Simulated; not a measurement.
**SrIn2O4: further runs on the relaxed cell**

The task, for SrIn2O4: repeat the electronic structure at other levels of theory.

Program: an electronic-structure code. Level of theory: DFT PBEsol, scalar-relativistic, plane waves, PAW. These are calculated values, not measurements.

**1. The system as given**

Symmetry: Pnma, No. 62, orthorhombic system. The conventional cell has a = 9.808 Å, b = 3.275 Å, c = 11.502 Å, α = 90.00°, β = 90.00°, γ = 90.00°. Sr (site symmetry m) has 8 O at 2.53 to 2.73 Å in its first shell of neighbours. In (site symmetry m) has 6 O at 2.16 to 2.24 Å in its first shell of neighbours. In (site symmetry m) has 6 O at 2.14 to 2.25 Å in its first shell of neighbours. O (site symmetry m) is surrounded by 3 In at 2.20 to 2.22 Å and 2 Sr at 2.65 Å. Around O (site symmetry m) lie 3 In at 2.22 to 2.24 Å and 2 Sr at 2.53 Å. Around O (site symmetry m) lie 3 In at 2.16 to 2.17 Å and 2 Sr at 2.72 to 2.73 Å. O (site symmetry m) has 3 In at 2.14 to 2.25 Å and 2 Sr at 2.53 Å in its first shell of neighbours.

Structure file:

```xyz
28
Lattice="9.8082 0.0000 0.0000 0.0000 3.2754 0.0000 0.0000 0.0000 11.5016" Properties=species:S:1:pos:R:3 pbc="T T T"
Sr    7.4136    0.8189    3.9949
Sr    2.3945    2.4566    7.5067
Sr    2.5096    0.8189    1.7559
Sr    7.2986    2.4566    9.7457
In    4.1077    0.8189   10.2801
In    5.7005    2.4566    1.2215
In    9.0118    0.8189    6.9723
In    0.7964    2.4566    4.5293
In    4.2169    0.8189    4.4727
In    5.5913    2.4566    7.0289
In    9.1210    0.8189    1.2781
In    0.6872    2.4566   10.2235
O     2.0277    0.8189    9.5639
O     7.7805    2.4566    1.9377
O     6.9318    0.8189    7.6885
O     2.8764    2.4566    3.8131
O     1.1965    0.8189    5.9992
O     8.6117    2.4566    5.5024
O     6.1006    0.8189   11.2532
O     3.7076    2.4566    0.2484
O     5.1286    0.8189    2.5006
O     4.6796    2.4566    9.0010
O     0.2245    0.8189    3.2502
O     9.5837    2.4566    8.2514
O     4.1053    0.8189    6.6127
O     5.7028    2.4566    4.8889
O     9.0094    0.8189   10.6397
O     0.7987    2.4566    0.8619
```

This cell was relaxed beforehand with the same method: volume 13.20 Å³/atom, gap on the mesh 1.96 eV.

**2. The same geometry with r2SCAN**

File input.yaml:

```yaml
crystal:
  lattice:
    - [9.8081781853, 0.0, 0.0]
    - [0.0, 3.2754061964, 0.0]
    - [0.0, 0.0, 11.5015978655]
  atoms:
    - { symbol: Sr, position: [0.7558639726, 0.25, 0.3473319413] }
    - { symbol: Sr, position: [0.2441360274, 0.75, 0.6526680587] }
    - { symbol: Sr, position: [0.2558639726, 0.25, 0.1526680587] }
    - { symbol: Sr, position: [0.7441360274, 0.75, 0.8473319413] }
    - { symbol: In, position: [0.4188033483, 0.25, 0.8937949867] }
    - { symbol: In, position: [0.5811966517, 0.75, 0.1062050133] }
    - { symbol: In, position: [0.9188033483, 0.25, 0.6062050133] }
    - { symbol: In, position: [0.0811966517, 0.75, 0.3937949867] }
    - { symbol: In, position: [0.42993649, 0.25, 0.3888751065] }
    - { symbol: In, position: [0.57006351, 0.75, 0.6111248935] }
    - { symbol: In, position: [0.92993649, 0.25, 0.1111248935] }
    - { symbol: In, position: [0.07006351, 0.75, 0.8888751065] }
    - { symbol: O, position: [0.2067318356, 0.25, 0.831525502] }
    - { symbol: O, position: [0.7932681644, 0.75, 0.168474498] }
    - { symbol: O, position: [0.7067318356, 0.25, 0.668474498] }
    - { symbol: O, position: [0.2932681644, 0.75, 0.331525502] }
    - { symbol: O, position: [0.1219928436, 0.25, 0.5215958673] }
    - { symbol: O, position: [0.8780071564, 0.75, 0.4784041327] }
    - { symbol: O, position: [0.6219928436, 0.25, 0.9784041327] }
    - { symbol: O, position: [0.3780071564, 0.75, 0.0215958673] }
    - { symbol: O, position: [0.5228896404, 0.25, 0.2174118315] }
    - { symbol: O, position: [0.4771103596, 0.75, 0.7825881685] }
    - { symbol: O, position: [0.0228896404, 0.25, 0.2825881685] }
    - { symbol: O, position: [0.9771103596, 0.75, 0.7174118315] }
    - { symbol: O, position: [0.4185630272, 0.25, 0.5749409054] }
    - { symbol: O, position: [0.5814369728, 0.75, 0.4250590946] }
    - { symbol: O, position: [0.9185630272, 0.25, 0.9250590946] }
    - { symbol: O, position: [0.0814369728, 0.75, 0.0749409054] }
basis:
  ecutwfc: 500
kpoints:
  mp_grid: { grid: [4, 8, 4] }
  band_path:
    path:
      - [[0.0, 0.0, 0.0], [0.5, 0.0, 0.0], [0.5, 0.5, 0.0], [0.0, 0.5, 0.0], [0.0, 0.0, 0.0], [0.0, 0.0, 0.5], [0.5, 0.0, 0.5], [0.5, 0.5, 0.5], [0.0, 0.5, 0.5], [0.0, 0.0, 0.5]]
      - [[0.5, 0.0, 0.0], [0.5, 0.0, 0.5]]
      - [[0.0, 0.5, 0.0], [0.0, 0.5, 0.5]]
      - [[0.5, 0.5, 0.0], [0.5, 0.5, 0.5]]
    npoints: 10
hamiltonian:
  xc: r2scan
scf:
  occupations: { method: gaussian, width: 0.02 }
  n_extra_bands: 70
output:
  forces: true
  stress: true
  eigenvalues: true
  populations: true
  dos: { projected: true, de: 0.02, nscf_kmesh: { grid: [6, 12, 6] } }
  bader: false
  write_density: true
  write_potential: true
  elf: true
  volumetric_format: npy
```

The run is started by

```
> dft run input.yaml --threads 8 --pin off --max-ram 22528MiB --backend cpu --events-out ev --progress --plain --runs-dir out
```

**3. Level of theory: PBEsol with spin-orbit coupling**

Changes to input.yaml since step 2:

```diff
@@ -35,3 +35,3 @@
 basis:
-  ecutwfc: 500
+  ecutwfc: 420
 kpoints:
@@ -46,6 +46,5 @@
 hamiltonian:
-  xc: r2scan
+  xc: pbesol
 scf:
   occupations: { method: gaussian, width: 0.02 }
-  n_extra_bands: 70
 output:
@@ -55,3 +54,3 @@
   populations: true
-  dos: { projected: true, de: 0.02, nscf_kmesh: { grid: [6, 12, 6] } }
+  dos: { projected: true, de: 0.02 }
   bader: false
@@ -61 +60,4 @@
   volumetric_format: npy
+magnetization:
+  noncollinear: true
+  spin_orbit: true
```

(Steps that only read results are left out.)

**Question.** What will these runs give? Wanted: gap (for each run or level that gives them).

As calculated:

| quantity | value |
| --- | --- |
| gap (r2SCAN) | 2.62 eV, indirect on the path |
| gap (PBEsol with spin-orbit coupling) | 1.96 eV, indirect on the path |

The gap runs from 1.96 eV with PBEsol to 2.62 eV with r2SCAN. Spin-orbit coupling moves it by +0.00 eV. At this fixed cell r2SCAN gives 0.8 GPa, so it would relax to a larger volume. For PBEsol: Measured gap of SrIn2O4: 3.8 eV (optical; powder; “Ternary oxides of s- and p-block metals for photocatalytic solar-to-hydrogen conversion”, 2023, arxiv:2303.03332). This calculation gives 1.96 eV (-1.84 eV). 2 values of this kind are on record (3.67 to 3.8 eV); this one was drawn at random. It is a Kohn-Sham gap, without temperature or zero-point motion. Semilocal functionals usually fall short of measured gaps. The other levels miss it by -1.18 eV (r2SCAN), -1.84 eV (PBEsol with spin-orbit coupling). PBEsol with spin-orbit coupling cost 11 times the CPU time of PBEsol on a shared host.

**Sources of the measured values.**

“Ternary oxides of s- and p-block metals for photocatalytic solar-to-hydrogen conversion”, 2023, arxiv:2303.03332 reports, for a powder of SrIn2O4: band gap 3.8 eV (optical).

Wall-clock times with 28 atoms in the input, where recorded: PBEsol cell relaxation, 1.7 min; r2SCAN single point, 3.5 min; PBEsol single point with spin-orbit coupling, 19 min. They ran on 8 threads of virtual AMD Turin (Zen 5). Each time covers all that its run computed. The machines were shared with other jobs. The program was a development build.
